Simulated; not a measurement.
# CoIr: structure and electronic properties, part 4 of 4

This session takes CoIr and sets out to relax cell and atoms and compute bands, density of states and charges.

DFT r2SCAN, scalar-relativistic, plane waves, PAW.

## Step 5: Electronic structure at the relaxed geometry

input.yaml reads:

```yaml
crystal:
  lattice:
    - [1.329477004, 0.7675739061, 4.2266910162]
    - [-1.329477004, 0.7675739061, 4.2266910162]
    - [0.0, -1.5351478123, 4.2266910162]
  atoms:
    - { symbol: Co, position: [0.0, 0.0, 0.0], spin: 2.37 }
    - { symbol: Ir, position: [0.5, 0.5, 0.5], spin: 0.64 }
basis:
  ecutwfc: 500
kpoints:
  mp_grid: { grid: [18, 18, 18] }
  band_path:
    path:
      - [[0.0, 0.0, 0.0], [0.5, 0.5, 0.5], [0.81134724, 0.18865276, 0.5]]
      - [[0.5, -0.18865276, 0.18865276], [0.5, 0.0, 0.0], [0.0, 0.0, 0.0], [0.34432638, -0.34432638, 0.0]]
      - [[0.65567362, 0.0, 0.34432638], [0.5, 0.0, 0.5], [0.0, 0.0, 0.0]]
    npoints: 14
hamiltonian:
  xc: r2scan
scf:
  occupations: { method: gaussian, width: 0.1 }
  n_extra_bands: 6
output:
  forces: true
  stress: true
  eigenvalues: true
  populations: true
  dos: { projected: true, de: 0.02, nscf_kmesh: { grid: [27, 27, 27] } }
  bader: true
  write_density: true
  write_potential: true
  elf: true
  volumetric_format: npy
magnetization:
  spin_polarized: true
checkpoint:
  read: start.run
  write: ck
  compress: false
  write_wavefunctions: false
  write_every: 100000
```

Launch:

```
$ dft run input.yaml --threads 1 --pin off --max-ram 2560MiB --backend cpu --events-out ev --progress --plain --runs-dir out
```

The program printed:

```text
Warning: checkpoint.read: spin seed differs: saved d130dd7c5a44…, current 5c849fb09ba0…; the loaded state replaces the seed-built initial guess (but the starting_ns of a DFT+U solve that opens without the state's occupation matrices), so the run may converge into the producing seed's basin, or, where the symmetry group that follows from this deck's starting moments and starting_ns does not hold the saved magnetisation, lose that magnetisation at its first build. Where atoms have moved since the state was saved, this difference can also decide whether moments are moved with them. A self-consistent run of this deck without the state starts from its starting moments and, under a DFT+U term, its starting_ns
Warning: RAYON_NUM_THREADS=1 ignored (pool sized by the plan → 1); use --threads N
basis.fft_grid_basis auto: the FFT boxes are laid along the combinations [[1, -1, 0], [0, 1, 0], [0, -1, 1]] of the cell's own vectors, 2.659, 4.497 and 2.659 Å long. The dense box has 20×36×20 points. Along the cell's own vectors, as sized, it would have 36×36×36, 3.24 times as many. Of the 12 symmetry operations that the crystal satisfies within crystal.symmetry.tolerance (time reversal apart; of a slab, those that keep its plane) the dense box along the cell's own vectors carries 12, and the one as laid loses 8 of those. basis.fft_grid_basis: typed keeps the cell's own vectors: state it where this run's energies or levels are differenced outside the engine with another run's, or held beside a run that keeps those vectors. Those combinations have planes normal to reciprocal vector 3, as the cell's own vectors have. Each planar average written beside output.write_density, output.write_potential has a row for each plane of the box: 20. The volumetric files lie along those combinations, not along the cell's own vectors: a cube or XSF file states them, and fields.json those of NumPy files.
scf.n_extra_bands = 6 over 17 filled bands (N_el = 34.0): the run solves 23 bands
Engine: dft, aarch64-unknown-linux-gnu
Pseudopotentials: kind: paw
Pseudopotential: Co, paw, valence charge 17, recommended cutoff 500 eV (meta_gga), Co.paw
Pseudopotential: Ir, paw, valence charge 17, recommended cutoff 500 eV (meta_gga), Ir.paw
Functional definition: r2SCAN
  parameter k0 = 0.174
  parameter k1 = 0.065
  parameter a1 = 4.9479
  exchange = r2scan_x(k0 = k0, k1 = k1, a1 = a1)
  correlation = r2scan_c
Crystal: 2 atoms, lattice volume = 25.879 Å³
Basis set: ecut = 500 eV, 669 PW (Γ), FFT grids on a1−a2, a2, −a2+a3, exchange–correlation on 80×144×80 points (64 copies of the dense FFT grid, shifted against one another)
Bands: 23, of which v1, the nominal top of the filled ones, is band 17 counted from 1 (16 counted from 0)
Symmetry: 12 space group operations
Space group: R-3m (ITA 166), of the structure as read, at distance tolerance 3.0e-5 Å
Magnetic group: BNS 166.97 (UNI 1327), of the structure as read, at distance tolerance 3.0e-5 Å
k-points: 580 of 5832
Non-local potential: Co, projectors of the file, l = 0: 3, l = 1: 2, l = 2: 3, l = 3: 1
Non-local potential: Ir, projectors of the file, l = 0: 3, l = 1: 2, l = 2: 2, l = 3: 1
PAW form: soft (Blöchl's): semilocal exchange-correlation on the pseudo side does not see the compensation charge
PAW frozen core: Co, regenerated for the run's functional (the file was generated under x = pbe(κ = 0.804, μ = 0.2195149727645171), c = pbe(β = 0.06672455060314922))
PAW frozen core: Ir, regenerated for the run's functional (the file was generated under x = pbe(κ = 0.804, μ = 0.2195149727645171), c = pbe(β = 0.06672455060314922))
PAW one-centre angular grid: Co, 590 points (default); XC on 160 Gauss nodes
PAW one-centre angular grid: Ir, 590 points (default); XC on 160 Gauss nodes
Initial density: read from a saved state, or passed on in memory by an earlier SCF of this step, an earlier step, the calling program or the single point that the run made first
Stability of the state it starts from, as read at its close in the collinear treatment: not read, because the mixer in use, unlike msr1, does not test its closes by its own steps (another_mixer); its run was given moments
Starting moments: Σ|m| = 3.01 μB on 2 of 2 sites; this step starts from the density that it was given
Initial wavefunctions: pseudopotential atomic-orbital guess
Functional: x = r2scan, c = r2scan; τ floored in thin density (d = 2e-4 eV/Å³)
iter 1 solved again at ethr=7.15e-9 eV; its pass at ethr=3.10e-3 eV (dr2=2.43e-6 eV) is discarded
SCF iter   1: F=—  HF=-17080.178431 eV  |F-HF|=—  |Δ(HF+E_count)|=         —  Δρ=8.05e-7 (↑1.54e-7 ↓8.05e-7)  dr2=1.78e-10  dr2_τ=2.90e-12  dr2_m=3.40e-11  M=2.631 μB ∫|m|=2.899 μB  β_m=1.20  ethr=7.15e-9  ⟨swp⟩=4.0  Hψ=195332  notcnv=0
preconditioner: auto → none  [metal: Δε(μ)=0.002 eV  Ē_g=10.598 eV  σ=0.100 eV  W_gap=0.01  n_scr=8 (ndim 8)  ℏωp=31.0 eV  f_vac=0.000  D(μ)=2.47/eV (n_scr^D=28)]
SCF iter   2: F=-17080.178431 eV  HF=-17080.178431 eV  |F-HF|=3.16e-9  |Δ(HF+E_count)|=  4.15e-10  Δρ=3.24e-6 (↑5.65e-7 ↓3.24e-6)  dr2=3.51e-9  dr2_τ=3.22e-11  dr2_m=5.66e-10  M=2.631 μB ∫|m|=2.899 μB  ethr=1.00e-12  ⟨swp⟩=8.9  Hψ=148831  notcnv=0
SCF 1 converged in 2 iterations: F = -17080.178431 eV  dr2 = 3.51e-9
this state was not tested for a lower state beside it, because the mixer in use, unlike msr1, does not test its closes by its own steps (another_mixer; see scf.mixing.algorithm and scf.lower_state_search)
NSCF: frozen V_eff on 101 k-points
NSCF: frozen V_eff on 1834 k-points
SCF converged after 2 iterations
Magnetization: 2.6315 μB (18.3157 up, 15.6843 down)
Absolute magnetization: 2.8997 μB (∫|ρ↑−ρ↓|, with the PAW one-centre terms)
Spin contamination: 0.0838 ħ² per cell (⟨S²⟩ above its minimum at these occupations)
Per-site moments (μB) at R_I (Å): [(2.1500254104201533, 1.0774787452867913), (0.5839004231579388, 1.0774787452867913)]
Free energy (F): -17080.178431 eV
Harris-Foulkes:  -17080.178431 eV  (|F-HF|=3.16e-9)
Internal energy: -17080.166060 eV  (E = F + TS)
E sigma→0 (E₀):  -17080.172246 eV
Entropy (-TS):   -0.012371 eV (-6.185 meV/atom)
Fermi energy:    21.632938 eV
--- Per-component energies (eV) ---
  E_band       = -383.934369
  E_kinetic    = 1074.548005
  E_local      = -4045.378706  (includes V_loc(G=0)·N_el)
  E_nonlocal   = 532.422032
  E_hartree    = 1664.254136
  E_xc         = -412.300914
  E_vxc        = -562.299259  (∫ρ·V_xc dr)
  E_paw        = -10773.848113  (= ΣΔE_a)
  E_vpaw       = -747.078393  (= ΣTr[D̂ρ^β])
  E_aug_tail   = 0.000007  (compensation charges beyond the density's cutoff)
  E_vtau       = 35.341272  (kinetic-family band-sum trace: ∫τ·v_τ [+ j·A + Jᵃ·Aᵃ] dr)
  E_ewald      = -5119.250409
  E_core_change = -0.612100  (= ΣΔE_core)
  E_smearing   = -0.012371  (= −TS)
  E_closure    = 0.000000  (closes the sum)
  Σ components = -17080.178431   (vs F -17080.178431, Δ=0.00e0)
--- Forces (eV/Å), atoms counted from 1 ---
  atom   1  Co     0.00000000     0.00000000     0.00000000
  atom   2  Ir    -0.00000000     0.00000000    -0.00000000
  max |Σ_I F_I| component: 1.68e-29 eV/Å
--- Stress (GPa, compression-positive) ---
       -0.001177       0.000000       0.000000
        0.000000      -0.001177      -0.000000
        0.000000      -0.000000       0.045993
  P = ⅓ Tr σ = 0.0145 GPa (0.145 kbar)
--- Band table (eV; the first three rows and the last of 1160) ---
  k-point 0 ↑: bands = ["-79.1292", "-72.9687", "-40.9572", "-40.8545", "-40.8545", "-29.2417", "-28.9363", "-28.9363", "11.1785", "14.6349", "17.5585", "17.5585", "17.8809", "17.8809", "18.0664", "19.2505", "19.2505", "21.4514", "21.6665", "21.6665", "28.7642", "37.1353", "40.3061"]
  k-point 1 ↑: bands = ["-79.1288", "-72.9667", "-40.9567", "-40.8579", "-40.8553", "-29.2385", "-28.9612", "-28.9422", "11.3103", "14.7266", "17.4869", "17.6289", "17.8420", "17.9127", "18.0946", "19.1816", "19.2908", "20.5345", "21.6224", "22.6656", "28.7833", "37.3748", "40.2814"]
  k-point 2 ↑: bands = ["-79.1276", "-72.9609", "-40.9552", "-40.8678", "-40.8578", "-29.2293", "-29.0327", "-28.9591", "11.6937", "14.9901", "17.2892", "17.7200", "17.8155", "18.0054", "18.1796", "18.9873", "19.4320", "19.6619", "21.4956", "23.7897", "28.8635", "37.9049", "39.5979"]
  k-point 579 ↓: bands = ["-75.7508", "-72.5516", "-37.6145", "-37.5046", "-37.5046", "-28.6058", "-28.4430", "-28.4430", "12.4727", "14.6453", "17.8218", "18.6524", "18.6524", "20.0044", "20.8302", "20.8302", "21.8099", "21.8099", "21.9487", "21.9487", "35.2205", "37.8049", "39.2229"]
--- Löwdin populations: 2 sites ---
  site symbol       q [e]    m [muB]
     0     Co     16.5600     2.0685
     1     Ir     17.0029     0.6680
  spilling = 0.012858 (of n_electrons = 34.000000)
--- Bader charges: 2 sites ---
  site symbol  charge [e]  shift [e]    m [muB]
     0     Co      0.4163     0.0041     2.0904
     1     Ir     -0.4163     0.0041     0.5411
  estimated error of the sums over rays = 2.1e-4 e
```

Run time: 4 min. Hardware: 1 thread of Arm Neoverse V1, shared host; peak memory 1.4 GiB.

start.run is the saved state of the run that this one goes on from.

Per atom:

```
atom  moment in the atom's sphere (μB)  Löwdin electrons  Bader charge (e)  Bader volume (Å³)
 Co1                              2.15             16.56             +0.42               10.3
 Ir2                              0.58             17.00             -0.42               15.6
```

The Löwdin counts miss 0.44 of the 34 electrons, which the atomic orbitals do not span, so they are no charges.

From bands.tsv, the levels nearest the Fermi level at the path's corners, in eV from the Fermi level:

```
point  band 14 dn  band 15 dn  band 18 up  band 16 dn  band 17 dn  band 19 up  band 18 dn  band 19 dn
    Γ       -1.58       -1.43       -0.18       -0.41        0.33        0.03        0.33        1.54
    T       -1.63       -0.80       -2.89       -0.80        0.18       -0.59        0.18        0.32
   H2       -1.61       -0.07       -0.37       -0.06        0.97        4.43        1.35        5.08
   H0       -1.61       -0.07       -0.37       -0.06        0.97        4.43        1.35        5.08
    L       -1.35       -1.01        1.36       -0.18        1.02        1.66        2.22        3.01
    Γ       -1.58       -1.43       -0.18       -0.41        0.33        0.03        0.33        1.54
   S0       -1.64       -0.21       -0.49        0.20        0.81        4.58        1.27        5.24
   S2       -1.64       -0.21       -0.49        0.20        0.81        4.58        1.27        5.24
    F       -0.88        0.99        0.10        1.20        1.62        1.69        1.90        2.01
    Γ       -1.58       -1.43       -0.18       -0.41        0.33        0.03        0.33        1.54
```

States per cell in windows of 1 eV, from dos.tsv and pdos.tsv (zero at the Fermi level):

```
from  to  total  Co 4s  Co 3d  Ir 6s  Ir 5d
  -8  -7   0.62   0.09   0.04   0.20   0.27
  -7  -6   1.53   0.26   0.21   0.15   0.89
  -6  -5   2.02   0.13   0.53   0.09   1.24
  -5  -4   2.39   0.05   1.05   0.11   1.13
  -4  -3   3.44   0.06   1.94   0.08   1.27
  -3  -2   2.68   0.06   1.45   0.07   1.01
  -2  -1   2.52   0.06   1.25   0.05   1.05
  -1   0   2.39   0.04   1.17   0.04   1.07
   0   1   2.00   0.06   1.24   0.03   0.63
   1   2   1.60   0.08   0.75   0.04   0.66
   2   3   0.67   0.10   0.11   0.06   0.27
   3   4   0.56   0.10   0.07   0.07   0.14
   4   5   0.47   0.07   0.04   0.08   0.08
   5   6   0.40   0.05   0.02   0.07   0.04
```

A further 16 or so states lie below the table's range.

Axes a, b and c in the maps are those of this run's conventional cell (a, b, c = 2.659, 2.659, 12.680 Å).

Density in a lattice plane of the grid's cell (edges 2.66 and 12.68 Å, at 0.000 of the third edge), which holds Co and Ir.

Ten even steps from '0' (0.18 e/Å³) to '9' (57.06 e/Å³):
```
000000
000000
000000
000000
000000
000000
000000
000000
000000
110001
000000
000000
000000
000000
000000
000000
000000
000000
000000
920002
```
Columns run along the first of these edges and rows up along the second, over one cell in 6 and 20 even steps from the bottom left corner. Atoms in the plane (fractional): Co at (0.00, 0.00), Ir at (1.00, 0.50).

ELF in the same plane.

Ten even steps from ' ' (0.15) to '@' (0.98):
```
::    ..    
............
::..::==::..
....::::::..
  ....::....
..          
::..      ..
::::..  ..::
++==..::..==
..**::::::**
++==..::..==
::::..  ..::
::..      ..
..          
  ....::....
....::::::..
::..::==::..
............
::    ..    
@@**  ..  **
```
Columns run along the first of these edges and rows up along the second, over one cell in 6 and 20 even steps from the bottom left corner. Atoms in the plane (fractional): Co at (0.00, 0.00), Ir at (1.00, 0.50).

Both are smooth fields of the valence electrons: close to the nuclei they are not physical.

Spin density (up less down) in a lattice plane of the grid's cell (edges 2.66 and 12.68 Å, at 0.000 of the third edge), which holds Co and Ir.

Ten even steps from ' ' (-0.03 e/Å³) to '@' (9.71 e/Å³):
```
            
            
            
            
            
            
            
            
            
            
            
            
            
            
            
            
            
            
            
@@..      ..
```
Columns run along the first of these edges and rows up along the second, over one cell in 6 and 20 even steps from the bottom left corner. Atoms in the plane (fractional): Co at (0.00, 0.00), Ir at (1.00, 0.50).

## Step 6: Outcome

What follows sums up all 4 parts. Changes of volume or cell count from the first structure of part 1.

```
                                                               quantity                                                                        value
                                            relaxed cell (conventional)  a = 2.659 Å, b = 2.659 Å, c = 12.680 Å, α = 90.00°, β = 90.00°, γ = 120.00°
                                                   space group (0.01 Å)                                                               R-3m (No. 166)
                                                                 volume                                                                12.94 Å³/atom
formation energy (elements from runs with the same settings, not shown)                                                                +0.04 eV/atom
                                                           total moment                                                                 2.63 μB/cell
                                                                    gap                                                                 none (metal)
                                              states at the Fermi level                                                         2.33 per eV per cell
                                                          Bader charges                                                         Co +0.42, Ir -0.42 e
                     step 4, run with ecutwfc left out (against step 3)                                                                 0.0 meV/atom
```

The cell grew by 2.3 % in volume on relaxing. It comes out metallic. Of the projected weight within 0.25 eV of the Fermi level, the largest part is Co 3d (60 %) and Ir 5d (36 %). Charge transfer between the atoms is moderate (Bader charges up to 0.4 e). The magnetic state reached may not be the lowest one. These runs have no spin-orbit coupling; with Ir it would split and shift bands.
